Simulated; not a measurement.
## Molecular dynamics of Cu$_{3}$Se$_{4}$O$_{16}$

Input file:

```yaml
accuracy: low
crystal:
  lattice:
    - [9.012846, 0.0, 0.0]
    - [0.0, 6.842809, 0.0]
    - [0.0, 0.0, 5.076969]
  atoms:
    - { symbol: Cu, position: [0.0, 0.5, 0.0] }
    - { symbol: Cu, position: [0.5, 0.0, 0.5] }
    - { symbol: Cu, position: [0.5, 0.5, 0.5] }
    - { symbol: Se, position: [0.1837744, 0.25, 0.4528226] }
    - { symbol: Se, position: [0.6837744, 0.25, 0.0471774] }
    - { symbol: Se, position: [0.8162256, 0.75, 0.5471774] }
    - { symbol: Se, position: [0.3162256, 0.75, 0.9528226] }
    - { symbol: O, position: [0.6286787, 0.25, 0.7337551] }
    - { symbol: O, position: [0.3711714, 0.957797, 0.8033984] }
    - { symbol: O, position: [0.6242795, 0.75, 0.5815792] }
    - { symbol: O, position: [0.1288286, 0.042203, 0.3033984] }
    - { symbol: O, position: [0.8711714, 0.542203, 0.6966016] }
    - { symbol: O, position: [0.1242795, 0.75, 0.9184208] }
    - { symbol: O, position: [0.3757205, 0.25, 0.4184208] }
    - { symbol: O, position: [0.8711714, 0.957797, 0.6966016] }
    - { symbol: O, position: [0.3713213, 0.75, 0.2662449] }
    - { symbol: O, position: [0.3711714, 0.542203, 0.8033984] }
    - { symbol: O, position: [0.1286787, 0.25, 0.7662449] }
    - { symbol: O, position: [0.8757205, 0.25, 0.0815792] }
    - { symbol: O, position: [0.1288286, 0.457797, 0.3033984] }
    - { symbol: O, position: [0.8713213, 0.75, 0.2337551] }
    - { symbol: O, position: [0.6288286, 0.042203, 0.1966016] }
    - { symbol: O, position: [0.6288286, 0.457797, 0.1966016] }
basis:
  ecutwfc: 420.0
kpoints:
  mp_grid: { grid: [1, 1, 2] }
hamiltonian:
  xc: lda
scf:
  occupations: { method: fermi_dirac, width: 0.05 }
  lower_state_search: "off"
md:
  timestep: 1
  n_steps: 90
  ensemble: nve
  temperature: 1400.0
  initial_velocities: maxwell_boltzmann
  seed: 258442
```

Run as:

```bash
$ dft run input.yaml --threads 1 --pin off --max-ram 3072MiB --backend cpu --events-out ev --progress --plain --runs-dir out
```

It starts from an unrelaxed structure (largest force component 2.20 eV/Å).

Output, in part (one step line in 4):

```
md step     0: t =     0.00 fs  T =  1400.0 K  F+E_penalty+E_count = -50051.71406754 eV  E_kin = 3.981208 eV  conserved = -50047.73285958 eV  (16 SCF iters)
md step     4: t =     4.00 fs  T =  1419.8 K  F+E_penalty+E_count = -50051.77106974 eV  E_kin = 4.037499 eV  conserved = -50047.73357069 eV  (13 SCF iters)
md step     8: t =     8.00 fs  T =  1325.1 K  F+E_penalty+E_count = -50051.50190509 eV  E_kin = 3.768088 eV  conserved = -50047.73381679 eV  (5 SCF iters)
md step    12: t =    12.00 fs  T =  1121.7 K  F+E_penalty+E_count = -50050.92168474 eV  E_kin = 3.189782 eV  conserved = -50047.73190324 eV  (4 SCF iters)
md step    16: t =    16.00 fs  T =   964.3 K  F+E_penalty+E_count = -50050.47319474 eV  E_kin = 2.742244 eV  conserved = -50047.73095106 eV  (4 SCF iters)
md step    20: t =    20.00 fs  T =   922.0 K  F+E_penalty+E_count = -50050.35484819 eV  E_kin = 2.622019 eV  conserved = -50047.73282937 eV  (12 SCF iters)
md step    24: t =    24.00 fs  T =   865.6 K  F+E_penalty+E_count = -50050.19450596 eV  E_kin = 2.461443 eV  conserved = -50047.73306273 eV  (5 SCF iters)
md step    28: t =    28.00 fs  T =   760.0 K  F+E_penalty+E_count = -50049.89317680 eV  E_kin = 2.161180 eV  conserved = -50047.73199723 eV  (5 SCF iters)
md step    32: t =    32.00 fs  T =   683.8 K  F+E_penalty+E_count = -50049.67568156 eV  E_kin = 1.944480 eV  conserved = -50047.73120204 eV  (5 SCF iters)
md step    36: t =    36.00 fs  T =   703.9 K  F+E_penalty+E_count = -50049.73309277 eV  E_kin = 2.001814 eV  conserved = -50047.73127835 eV  (4 SCF iters)
md step    40: t =    40.00 fs  T =   813.1 K  F+E_penalty+E_count = -50050.04476551 eV  E_kin = 2.312319 eV  conserved = -50047.73244672 eV  (10 SCF iters)
md step    44: t =    44.00 fs  T =   921.1 K  F+E_penalty+E_count = -50050.35280562 eV  E_kin = 2.619251 eV  conserved = -50047.73355421 eV  (5 SCF iters)
md step    48: t =    48.00 fs  T =   953.8 K  F+E_penalty+E_count = -50050.44519037 eV  E_kin = 2.712281 eV  conserved = -50047.73290954 eV  (3 SCF iters)
md step    52: t =    52.00 fs  T =   967.5 K  F+E_penalty+E_count = -50050.48324225 eV  E_kin = 2.751303 eV  conserved = -50047.73193970 eV  (6 SCF iters)
md step    56: t =    56.00 fs  T =  1029.8 K  F+E_penalty+E_count = -50050.66171503 eV  E_kin = 2.928594 eV  conserved = -50047.73312135 eV  (4 SCF iters)
md step    60: t =    60.00 fs  T =  1058.5 K  F+E_penalty+E_count = -50050.74382154 eV  E_kin = 3.009973 eV  conserved = -50047.73384835 eV  (14 SCF iters)
md step    64: t =    64.00 fs  T =   992.7 K  F+E_penalty+E_count = -50050.55568214 eV  E_kin = 2.822824 eV  conserved = -50047.73285778 eV  (3 SCF iters)
md step    68: t =    68.00 fs  T =   897.4 K  F+E_penalty+E_count = -50050.28388402 eV  E_kin = 2.551880 eV  conserved = -50047.73200382 eV  (5 SCF iters)
md step    72: t =    72.00 fs  T =   839.8 K  F+E_penalty+E_count = -50050.12016652 eV  E_kin = 2.388237 eV  conserved = -50047.73192911 eV  (4 SCF iters)
md step    76: t =    76.00 fs  T =   823.2 K  F+E_penalty+E_count = -50050.07340205 eV  E_kin = 2.340984 eV  conserved = -50047.73241758 eV  (5 SCF iters)
md step    80: t =    80.00 fs  T =   805.5 K  F+E_penalty+E_count = -50050.02353418 eV  E_kin = 2.290643 eV  conserved = -50047.73289087 eV  (12 SCF iters)
md step    84: t =    84.00 fs  T =   749.2 K  F+E_penalty+E_count = -50049.86357675 eV  E_kin = 2.130609 eV  conserved = -50047.73296751 eV  (5 SCF iters)
md step    88: t =    88.00 fs  T =   669.7 K  F+E_penalty+E_count = -50049.63603244 eV  E_kin = 1.904363 eV  conserved = -50047.73166903 eV  (4 SCF iters)
md step    90: t =    90.00 fs  T =   655.4 K  F+E_penalty+E_count = -50049.59485687 eV  E_kin = 1.863827 eV  conserved = -50047.73102958 eV  (12 SCF iters)
```

All steps were run. The conserved energy stayed within 0.09 meV per atom of its start (net change 0.08 meV per atom), so the integration is sound. A run of 0.09 ps of so small a system gives no equilibrium averages. Limits of this set-up: coarse k mesh, odd electron count without spin, low accuracy level.

Mean squared displacements from the first frame to the last, about the centre of mass: Cu 0.04 Å², Se 0.10 Å², O 0.32 Å².

Last frame:

```xyz
23
Lattice="9.0128 0.0000 0.0000 0.0000 6.8428 0.0000 0.0000 0.0000 5.0770" Properties=species:S:1:pos:R:3
Cu -0.116 3.643 0.062
Cu 4.609 0.008 2.594
Cu 4.639 3.309 2.397
Se 1.694 1.517 2.287
Se 6.083 1.813 0.362
Se 7.250 5.503 2.759
Se 2.985 4.736 4.784
O 5.217 1.888 4.152
O 3.331 6.215 4.134
O 5.391 5.121 2.722
O 1.638 0.080 1.752
O 7.831 4.600 3.969
O 1.210 4.911 4.968
O 3.717 1.725 2.005
O 6.982 7.002 3.081
O 3.652 4.712 1.202
O 3.051 3.744 3.463
O 1.178 1.646 3.841
O 7.814 2.054 0.095
O 1.132 2.721 1.292
O 7.740 5.008 1.250
O 5.665 0.423 1.066
O 6.148 3.002 1.532
```

Time of the run: 5.6 min on 1 thread of Intel(R) Xeon(R) Platinum 8259CL CPU @ 2.50GHz (Skylake/Cascade Lake), with other jobs on the host, peak memory 0.72 GiB.
